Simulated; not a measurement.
**BePd: energy and pressure over a range of volumes**

Aim: scale the cell of BePd up and down at fixed shape and fractional positions, and get the equilibrium volume and bulk modulus with LAPW, PAW and all-electron datasets made for the crystal.

Computed with an electronic-structure code (DFT PBE, scalar-relativistic, unless a step's input says otherwise).

## (1) Starting point

The structure is cubic, space group Pm-3m (No. 221). The conventional cell has a = 2.813 Å, b = 2.813 Å, c = 2.813 Å, α = 90.00°, β = 90.00°, γ = 90.00°. Around Be (site symmetry m-3m) lie 8 Pd at 2.44 Å. Pd (site symmetry m-3m) has 8 Be at 2.44 Å as nearest neighbours.

Coordinates:

```
CELL_PARAMETERS angstrom
2.81300 0.00000 0.00000
0.00000 2.81300 0.00000
0.00000 0.00000 2.81300
ATOMIC_POSITIONS crystal
Be 0.00000 0.00000 0.00000
Pd 0.50000 0.50000 0.50000
```

Structure: COD 9008808, as refined from experiment and not relaxed.

Atoms are numbered in the order of the input: Be1, Pd2.

## (2) Volume × 0.95, LAPW

Contents of input.yaml:

```yaml
crystal:
  lattice:
    - [2.7653128214, 0.0, 0.0]
    - [0.0, 2.7653128214, 0.0]
    - [0.0, 0.0, 2.7653128214]
  atoms:
    - { symbol: Be, position: [0.0, 0.0, 0.0] }
    - { symbol: Pd, position: [0.5, 0.5, 0.5] }
kpoints:
  mp_grid: { grid: [14, 14, 14] }
scf:
  occupations: { method: fermi_dirac, width: 0.03 }
hamiltonian:
  xc: pbe
  pseudopotentials: { kind: all_electron, lapw: { basis_error: 0.001 } }
output:
  forces: true
  stress: true
  eigenvalues: true
```

The program printed, cut to the lines that bear on the results:

```text
LAPW: plane waves up to 8.320 Å⁻¹, error target 1.0e-3 eV per atom; small_component_spin mean_spin; Be in spheres of 1.012 Å, 4 of its electrons in bands, Dirac shells []; Pd in spheres of 1.383 Å, 28 of its electrons in bands, Dirac shells []
[...]
Pseudopotentials: kind: all_electron
Pseudopotential: Be, LAPW, valence charge 4, Koelling and Harmon's equation, gaussian nucleus
Pseudopotential: Pd, LAPW, valence charge 28, Koelling and Harmon's equation, gaussian nucleus
Functional definition: PBE
[...]
Crystal: 2 atoms, lattice volume = 21.146 Å³
Basis set: ecut = 263.7082849144277 eV, 203 PW (Γ), exchange–correlation at level 2
Bands: 20, of which v1, the nominal top of the filled ones, is band 16 counted from 1 (15 counted from 0)
Symmetry: 48 space group operations
Space group: Pm-3m (ITA 221), of the structure as read, at distance tolerance 2.8e-5 Å
k-points: 120 of 2744
[...]
SCF iter   1: F=—  HF=-137712.782514 eV  |F-HF|=—  |Δ(HF+E_count)|=         —  Δρ=1.02e-1  dr2=2.87e0  ethr=8.95e-3  ⟨swp⟩=2.0  Hψ=15387  notcnv=0
[...]
the basis was enlarged: its passes take 118.7 KiB over the memory plan, 1 of 1 planned eigensolver slots
[...]
SCF iter   8: F=-137709.691357 eV  HF=-137709.691357 eV  |F-HF|=4.28e-9  |Δ(HF+E_count)|=   4.99e-8  Δρ=2.98e-6  dr2=2.68e-9  ethr=2.92e-10  ⟨swp⟩=2.3  Hψ=6667  notcnv=0
[...]
SCF converged after 8 iterations
Free energy (F): -137709.691357 eV
[...]
E sigma→0 (E₀):  -137709.689958 eV
Entropy (-TS):   -0.002798 eV (-1.399 meV/atom)
Fermi energy:    19.443902 eV
[...]
--- Forces (eV/Å), atoms counted from 1 ---
  atom   1  Be    -0.00000000     0.00000000     0.00000000
  atom   2  Pd     0.00000000     0.00000000    -0.00000000
[...]
--- Stress (GPa, compression-positive) ---
       13.747310      -0.000000       0.000000
       -0.000000      13.747310       0.000000
        0.000000       0.000000      13.747310
  P = ⅓ Tr σ = 13.7473 GPa (137.473 kbar)
--- Band table (eV; the first three rows and the last of 120) ---
  k-point 0: bands = ["-306.4206", "-306.4206", "-306.4068", "-306.4068", "-306.4068", "-81.2035", "-66.1962", "-31.8219", "-31.8219", "-31.8219", "9.3658", "13.4489", "13.4489", "16.9790", "16.9790", "16.9790", "24.8642", "24.8642", "24.8642", "34.0568"]
[...]
```

Wall time 8.6 s (1 thread, shared host).

In short: pressure 13.75 GPa; no gap.

## (3) Volume × 0.95, PAW

Edit input.yaml of step 2 so:

```diff
@@ -14,3 +14,3 @@
   xc: pbe
-  pseudopotentials: { kind: all_electron, lapw: { basis_error: 0.001 } }
+  pseudopotentials: { kind: paw }
 output:
@@ -19 +19,2 @@
   eigenvalues: true
+  efg: { contact_densities: true }
```

The program printed, cut to the lines that bear on the results:

```text
Pd: output.efg is read without spin–orbit coupling, which moves field gradients at and beside such atoms by some per cent and up to a factor of two; PAW files take it under magnetization.noncollinear and magnetization.spin_orbit
[...]
Pseudopotentials: kind: paw
Pseudopotential: Be, paw, valence charge 2, recommended cutoff 420 eV (normal)
Pseudopotential: Pd, paw, valence charge 18, recommended cutoff 420 eV (normal)
[... 1 set-up line as earlier in the session ...]
[...]
Crystal: 2 atoms, lattice volume = 21.146 Å³
Basis set: ecut = 420 eV, 437 PW (Γ), exchange–correlation on 40×40×40 points (8 copies of the dense FFT grid, shifted against one another)
Bands: 14, of which v1, the nominal top of the filled ones, is band 10 counted from 1 (9 counted from 0)
[... 2 set-up lines as earlier in the session ...]
k-points: 120 of 2744
[...]
--- Forces (eV/Å), atoms counted from 1 ---
  atom   1  Be    -0.00000000    -0.00000000    -0.00000000
  atom   2  Pd     0.00000000    -0.00000000    -0.00000000
[...]
--- Stress (GPa, compression-positive) ---
       13.784163      -0.000000       0.000000
       -0.000000      13.784163       0.000000
        0.000000       0.000000      13.784163
  P = ⅓ Tr σ = 13.7842 GPa (137.842 kbar)
--- PAW observables at the nuclei: V_zz in 10²¹ V/m², potentials from the cell's mean, atoms counted from 1 ---
  atom   1  Be V_zz =    +0.000000   η = 0.0000   by run symmetry: forbidden
            electrostatic potential = -252.802234 V   contact ρ = 238.820233 e/Å³
  atom   2  Pd V_zz =    +0.000000   η = 0.0000   by run symmetry: forbidden
            electrostatic potential = -7252.289636 V   contact ρ = 865670.329123 e/Å³
--- Band table (eV; the first three rows and the last of 120) ---
  k-point 0: bands = ["-67.5593", "-33.1841", "-33.1841", "-33.1841", "8.0049", "12.0921", "12.0921", "15.6189", "15.6189", "15.6189", "23.5043", "23.5043", "23.5043", "32.7008"]
[...]
```

Run time: 1.8 s. Hardware: 1 thread, shared host.

This run gives: pressure 13.78 GPa; no gap.

## (4) Volume × 0.95, crystal datasets

Edit input.yaml of step 3 so:

```diff
@@ -14,3 +14,3 @@
   xc: pbe
-  pseudopotentials: { kind: paw }
+  pseudopotentials: { kind: all_electron, datasets: crystal }
 output:
```

The program printed, cut to the lines that bear on the results:

```text
[...]
Pd: output.efg is read without spin–orbit coupling, which moves field gradients at and beside such atoms by some per cent and up to a factor of two; PAW files take it under magnetization.noncollinear and magnetization.spin_orbit
[...]
[... 1 set-up line as earlier in the session ...]
Pseudopotential: Be, paw, valence charge 2, recommended cutoff 280 eV (normal), Koelling and Harmon's equation, gaussian nucleus
Pseudopotential: Pd, paw, valence charge 18, recommended cutoff 280 eV (normal), Koelling and Harmon's equation, gaussian nucleus
[... 1 set-up line as earlier in the session ...]
[...]
Crystal: 2 atoms, lattice volume = 21.146 Å³
Basis set: ecut = 280 eV, 251 PW (Γ), exchange–correlation on 32×32×32 points (8 copies of the dense FFT grid, shifted against one another)
Bands: 10, of which v1, the nominal top of the filled ones, is band 6 counted from 1 (5 counted from 0)
[... 1 set-up line as earlier in the session ...]
[...]
--- Forces (eV/Å), atoms counted from 1 ---
  atom   1  Be     0.00000000    -0.00000000    -0.00000000
  atom   2  Pd     0.00000000    -0.00000000     0.00000000
[...]
--- Stress (GPa, compression-positive) ---
       13.751594      -0.000000       0.000000
       -0.000000      13.751594       0.000000
        0.000000       0.000000      13.751594
  P = ⅓ Tr σ = 13.7516 GPa (137.516 kbar)
  It holds what live shells' own plane waves past their cutoff add
--- PAW observables at the nuclei: V_zz in 10²¹ V/m², potentials from the cell's mean, atoms counted from 1 ---
  atom   1  Be V_zz =    -0.000000   η = 0.0000   by run symmetry: forbidden
            electrostatic potential = -252.875488 V   contact ρ = 238.854027 e/Å³
  atom   2  Pd V_zz =    +0.000000   η = 0.0000   by run symmetry: forbidden
            electrostatic potential = -7252.361931 V   contact ρ = 865679.771698 e/Å³
--- Band table (eV; the first three rows and the last of 120) ---
  k-point 0: bands = ["9.3658", "13.4491", "13.4491", "16.9789", "16.9789", "16.9789", "24.8643", "24.8643"]
[...]
```

Run time: 4.4 s. Hardware: 1 thread, shared host.

This run gives: pressure 13.75 GPa; no gap.

## (5) Volume × 0.975, LAPW

Contents of input.yaml:

```yaml
crystal:
  lattice:
    - [2.7893602269, 0.0, 0.0]
    - [0.0, 2.7893602269, 0.0]
    - [0.0, 0.0, 2.7893602269]
  atoms:
    - { symbol: Be, position: [0.0, 0.0, 0.0] }
    - { symbol: Pd, position: [0.5, 0.5, 0.5] }
kpoints:
  mp_grid: { grid: [14, 14, 14] }
scf:
  occupations: { method: fermi_dirac, width: 0.03 }
hamiltonian:
  xc: pbe
  pseudopotentials: { kind: all_electron, lapw: { basis_error: 0.001 } }
output:
  forces: true
  stress: true
  eigenvalues: true
```

The program printed, cut to the lines that bear on the results:

```text
LAPW: plane waves up to 8.239 Å⁻¹, error target 1.0e-3 eV per atom; small_component_spin mean_spin; Be in spheres of 1.021 Å, 4 of its electrons in bands, Dirac shells []; Pd in spheres of 1.395 Å, 28 of its electrons in bands, Dirac shells []
[...]
[... 4 set-up lines as earlier in the session ...]
[...]
Crystal: 2 atoms, lattice volume = 21.703 Å³
Basis set: ecut = 258.6191850972374 eV, 203 PW (Γ), exchange–correlation at level 2
Bands: 20, of which v1, the nominal top of the filled ones, is band 16 counted from 1 (15 counted from 0)
[... 2 set-up lines as earlier in the session ...]
k-points: 120 of 2744
[...]
the basis was enlarged: its passes take 112.6 KiB over the memory plan, 1 of 1 planned eigensolver slots
[...]
SCF iter   8: F=-137709.728898 eV  HF=-137709.728898 eV  |F-HF|=2.33e-9  |Δ(HF+E_count)|=   2.39e-8  Δρ=2.26e-6  dr2=1.61e-9  ethr=1.56e-10  ⟨swp⟩=2.6  Hψ=6761  notcnv=0
[...]
SCF converged after 8 iterations
Free energy (F): -137709.728898 eV
[...]
E sigma→0 (E₀):  -137709.727445 eV
Entropy (-TS):   -0.002904 eV (-1.452 meV/atom)
Fermi energy:    18.812974 eV
[...]
--- Forces (eV/Å), atoms counted from 1 ---
  atom   1  Be    -0.00000000     0.00000000     0.00000000
  atom   2  Pd     0.00000000     0.00000000     0.00000000
[...]
--- Stress (GPa, compression-positive) ---
        7.985424       0.000000       0.000000
        0.000000       7.985424       0.000000
        0.000000       0.000000       7.985424
  P = ⅓ Tr σ = 7.9854 GPa (79.854 kbar)
--- Band table (eV; the first three rows and the last of 120) ---
[... band rows left out ...]
[...]
```

It took 8.4 s on 1 thread, shared host.

Result: pressure 7.99 GPa; no gap.

## (6) Volume × 0.975, PAW

Edit input.yaml of step 5 so:

```diff
@@ -14,3 +14,3 @@
   xc: pbe
-  pseudopotentials: { kind: all_electron, lapw: { basis_error: 0.001 } }
+  pseudopotentials: { kind: paw }
 output:
@@ -19 +19,2 @@
   eigenvalues: true
+  efg: { contact_densities: true }
```

The program printed, cut to the lines that bear on the results:

```text
Pd: output.efg is read without spin–orbit coupling, which moves field gradients at and beside such atoms by some per cent and up to a factor of two; PAW files take it under magnetization.noncollinear and magnetization.spin_orbit
[...]
[... 4 set-up lines as earlier in the session ...]
[...]
Crystal: 2 atoms, lattice volume = 21.703 Å³
Basis set: ecut = 420 eV, 437 PW (Γ), exchange–correlation on 40×40×40 points (8 copies of the dense FFT grid, shifted against one another)
Bands: 14, of which v1, the nominal top of the filled ones, is band 10 counted from 1 (9 counted from 0)
[... 2 set-up lines as earlier in the session ...]
k-points: 120 of 2744
[...]
--- Forces (eV/Å), atoms counted from 1 ---
  atom   1  Be    -0.00000000     0.00000000    -0.00000000
  atom   2  Pd     0.00000000    -0.00000000     0.00000000
[...]
--- Stress (GPa, compression-positive) ---
        8.024080       0.000000       0.000000
        0.000000       8.024080       0.000000
        0.000000       0.000000       8.024080
  P = ⅓ Tr σ = 8.0241 GPa (80.241 kbar)
--- PAW observables at the nuclei: V_zz in 10²¹ V/m², potentials from the cell's mean, atoms counted from 1 ---
  atom   1  Be V_zz =    +0.000000   η = 0.0000   by run symmetry: forbidden
            electrostatic potential = -252.102161 V   contact ρ = 238.782387 e/Å³
  atom   2  Pd V_zz =    +0.000000   η = 0.0000   by run symmetry: forbidden
            electrostatic potential = -7251.731067 V   contact ρ = 865667.895904 e/Å³
--- Band table (eV; the first three rows and the last of 120) ---
  k-point 0: bands = ["-68.0416", "-33.6732", "-33.6732", "-33.6732", "7.6222", "11.7086", "11.7086", "15.0913", "15.0913", "15.0913", "22.8820", "22.8820", "22.8820", "31.9155"]
[...]
```

It took 1.9 s on 1 thread, shared host.

Result: pressure 8.02 GPa; no gap.

(Part 1 of 2 ends here.)
